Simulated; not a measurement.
# K2BrCl: a jump into a vacancy on the Br sites

Aim: for K2BrCl, estimate the barrier for vacancy migration on the Br sites.

Computed with an electronic-structure code (DFT PBEsol, scalar-relativistic, plane waves, PAW, unless a step's input says otherwise).

1 further run of the same task is left out (set aside as unsound or not needed).

**1. The starting structure**

It takes space group R-3m (No. 166, trigonal). The conventional cell has a = 9.035 Å, b = 9.035 Å, c = 22.189 Å, α = 90.00°, β = 90.00°, γ = 120.00°. K (site symmetry 3m) is surrounded by 3 Cl at 3.15 Å and 3 Br at 3.25 Å. K (site symmetry m) has 3 Cl at 3.15 Å and 2 Br at 3.25 Å as nearest neighbours. Br (site symmetry 2/m) has 6 K at 3.25 Å as nearest neighbours. Around Cl (site symmetry -3m) lie 6 K at 3.15 Å. Cl (site symmetry 2/m) has 6 K at 3.15 Å as nearest neighbours.

The input asks for a charge of +1 e on the cell.

Structure file:

```cif
data_structure
_symmetry_space_group_name_H-M 'R-3m:H'
_symmetry_Int_Tables_number 166
_cell_length_a 9.0351
_cell_length_b 9.0351
_cell_length_c 22.1890
_cell_angle_alpha 90.000
_cell_angle_beta 90.000
_cell_angle_gamma 120.000
_cell_volume 1568.67
loop_
_atom_site_label
_atom_site_type_symbol
_atom_site_symmetry_multiplicity
_atom_site_Wyckoff_symbol
_atom_site_fract_x
_atom_site_fract_y
_atom_site_fract_z
_atom_site_occupancy
K1 K 6 c 0.33333 0.66667 0.41268 1
K2 K 18 h 0.83333 0.16667 0.41268 1
Br1 Br 9 d 0.50000 0.50000 0.50000 1
Cl1 Cl 3 a 0.33333 0.66667 0.66667 1
Cl2 Cl 9 e 0.83333 0.16667 0.66667 1
```

It goes back to an entry of the Materials Project, which need not be the stable form.

It is built from the cell relaxed beforehand with the same method (32.68 Å³/atom).

**2. Setting up the jump**

The supercell lacks one Br atom, at fractional position (0.000, 0.000, 0.500), and holds 15 atoms and a charge of +1 e on a uniform background. Atom 11 (Br), 4.52 Å away, is to jump into the empty site. The cell is fixed.

**3. Relaxing around the vacancy**

Contents of input.yaml:

```yaml
crystal:
  lattice:
    - [4.5175371072, -7.8246037947, 0.0]
    - [-4.5175371072, -7.8246037947, 0.0]
    - [0.0, -5.2164025298, -7.3963451505]
  atoms:
    - { symbol: K, position: [0.2460153942, 0.2460153942, 0.7619538175] }
    - { symbol: K, position: [0.7460153942, 0.2460153942, 0.7619538175] }
    - { symbol: K, position: [0.2460153942, 0.7460153942, 0.7619538175] }
    - { symbol: K, position: [0.7460153942, 0.7460153942, 0.7619538175] }
    - { symbol: K, position: [0.7539846058, 0.7539846058, 0.2380461825] }
    - { symbol: K, position: [0.2539846058, 0.7539846058, 0.2380461825] }
    - { symbol: K, position: [0.7539846058, 0.2539846058, 0.2380461825] }
    - { symbol: K, position: [0.2539846058, 0.2539846058, 0.2380461825] }
    - { symbol: Br, position: [0.5, 0.0, 0.5] }
    - { symbol: Br, position: [0.0, 0.5, 0.5] }
    - { symbol: Br, position: [0.5, 0.5, 0.5] }
    - { symbol: Cl, position: [0.5, 0.5, 0.0] }
    - { symbol: Cl, position: [0.0, 0.5, 0.0] }
    - { symbol: Cl, position: [0.5, 0.0, 0.0] }
    - { symbol: Cl, position: [0.0, 0.0, 0.0] }
total_charge: 1
basis:
  ecutwfc: 420
kpoints:
  mp_grid: { grid: [3, 3, 4] }
hamiltonian:
  xc: pbesol
scf:
  occupations: { method: gaussian, width: 0.05 }
output:
  forces: true
  stress: true
  eigenvalues: true
  write_density: true
  write_potential: true
  elf: true
  volumetric_format: npy
relax:
  adjacent_minimum: "off"
  f_tol: 0.02
  max_steps: 50
```

Run with:

```console
$ dft run input.yaml --threads 4 --pin off --max-ram 9216MiB --backend cpu --events-out ev --progress --plain --runs-dir out
```

Log (excerpt; [...] marks lines left out):

```text
Warning: crystal.symmetry: narrowed to the stabiliser of the k-point mesh — unitary ops 12 → 4; excluded 8 operations that carry a point of the 3×3×4 mesh (shift [0, 0, 0]) off the mesh (the run samples exactly the mesh kpoints.mp_grid names, as under crystal.symmetry.detect: false, and [...]
Warning: output.stress: scf.convergence.dr2_threshold = 1e-7 eV (the SCF's general default) is looser than the 1.5e-9 eV advised for a printed stress (1e-10 eV for each atom of the cell: 15). What an SCF threshold leaves in a stress goes as its square root, and in the free energy as the [...]
Warning: RAYON_NUM_THREADS=4 ignored (pool sized by the plan → 4); use --threads N
[...]
Pseudopotentials: kind: paw
Pseudopotential: K, paw, valence charge 9, recommended cutoff 420 eV (normal), K.paw
Pseudopotential: Br, paw, valence charge 7, recommended cutoff 420 eV (normal), Br.paw
Pseudopotential: Cl, paw, valence charge 7, recommended cutoff 420 eV (normal), Cl.paw
Functional definition: PBEsol
[...]
Crystal: 15 atoms, lattice volume = 522.891 Å³
[...]
WARN: The input density's exchange-correlation potential varies sharply where the density is thin. Do not read a vacuum level from v_tot or v_xc, or from such a field of the output density. On a cell that repeats whose density bears no net charge and no dipole along the vacuum's axis use [...]
  atoms:
    - { symbol: K, position: [0.2461326488633251, 0.2461326488633251, 0.7616019702556408] }
    - { symbol: K, position: [0.735656664787997, 0.2560227502215786, 0.7726638603844868] }
    - { symbol: K, position: [0.2560227502215786, 0.735656664787997, 0.7726638603844868] }
    - { symbol: K, position: [0.7356568149283471, 0.7356568149283471, 0.7726637933590816] }
    - { symbol: K, position: [0.7538673511366748, 0.7538673511366748, 0.23839802974435922] }
    - { symbol: K, position: [0.2643433352120027, 0.7439772497784212, 0.22733613961551336] }
    - { symbol: K, position: [0.7439772497784212, 0.2643433352120027, 0.22733613961551336] }
    - { symbol: K, position: [0.2643431850716528, 0.2643431850716528, 0.22733620664091833] }
    - { symbol: Br, position: [0.4999999999999999, -8.326672684688674e-17, 0.5] }
    - { symbol: Br, position: [-8.326672684688674e-17, 0.4999999999999999, 0.5] }
    - { symbol: Br, position: [0.4999999999999999, 0.4999999999999999, 0.5] }
    - { symbol: Cl, position: [0.49999999999999994, 0.49999999999999994, 1.8763034343896596e-19] }
    - { symbol: Cl, position: [-2.78181190634419e-17, 0.5, 1.87630343438966e-19] }
    - { symbol: Cl, position: [0.5, -2.78181190634419e-17, 1.87630343438966e-19] }
    - { symbol: Cl, position: [-1.8078404863141315e-19, -1.8078404863141315e-19, 1.87630343438966e-19] }
```

Run time: 62 s. Hardware: 4 threads of Arm Neoverse V1, shared host; peak memory 1.4 GiB.

Step by step:

```csv
step,energy from step 1 (eV/cell),largest force component (eV/Å)
1,0.0000,0.2981
2,-0.1448,0.0862
3,-0.1549,0.0034
4,-0.1549,0.0034
```

Step 1 is the start.

Density in a lattice plane of the grid's cell (edges 9.04 and 9.05 Å, at 0.500 of the third edge), which holds Br and Cl.

Ten even steps from '0' (-0.27 e/Å³) to '9' (1.61 e/Å³):
```
999421111238999421111238
576321111123576421111123
222221111111222221111111
111111111111111111111111
111111111111111111111111
111111111111111111111111
211111112233211111112233
532111112466532111112466
674211112476674211112476
157321112375157321112375
667421111247667421111247
566421111123566421111123
233221111111233221111111
111111111111111111111111
111111111111111111111111
111111111111111111111111
211111112222211111112222
532111112467532111112367
983211112499983211112499
097311111379097311111379
```
Columns run along the first of these edges and rows up along the second, over one cell in 24 and 20 even steps from the bottom left corner. Atoms in the plane (fractional): Br at (0.00, 0.50), Br at (0.50, 0.50), Cl at (0.50, 0.00), Cl at (0.00, 0.00).

ELF in the same plane.

Ten even steps from ' ' (0.01) to '@' (0.87):
```
%%%%@@@@##::    ..**@@@@%%%%@@@@##::    ..**@@@@
@@@@@@@@##--      ..**@@@@@@@@@@##::      ..**@@
##%%%%%%**::          ==##%%%%%%**::          ==
..--====--..            ..--==--::              
                                                
--            ::++****++--            ::==****++
%%**::      ..==%%@@@@@@%%**::        ==%%@@@@@@
@@@@##--    ..++%%@@@@@@@@@@##--      ++%%@@@@@@
--@@@@%%--    ==%%@@%%::--@@@@%%--    ==%%@@%%::
  ..@@@@##..  ..##@@@@..  ..@@@@##..  ..##@@@@..
--::%%@@%%==    --%%@@@@--::%%@@%%==    --%%@@@@
@@@@@@@@%%++      --##@@@@@@@@@@%%++..    --##@@
%%@@@@@@%%==        ::**%%@@@@@@%%==..      ::**
--++****==::            --++****++::            
                                                
..              ::--==--..            ..--====--
##==          ::**%%%%%%##==          ::**%%%%%%
@@@@**..      ::##@@@@@@@@@@**..      --##@@@@@@
%%@@@@**..    ::##@@@@%%%%@@@@**..    ::##@@@@%%
..##@@@@++      ++@@@@##..##@@@@++      ++@@@@##
```
Columns run along the first of these edges and rows up along the second, over one cell in 24 and 20 even steps from the bottom left corner. Atoms in the plane (fractional): Br at (0.00, 0.50), Br at (0.50, 0.50), Cl at (0.50, 0.00), Cl at (0.00, 0.00).

Both are smooth fields of the valence electrons: close to the nuclei they are not physical.

Maxima of ELF outside the ion cores: 0.89 in the shell around Br, 0.9 Å from Br; 0.88 in the shell around Cl, 0.8 Å from Cl.

[end of part 1 of 3]
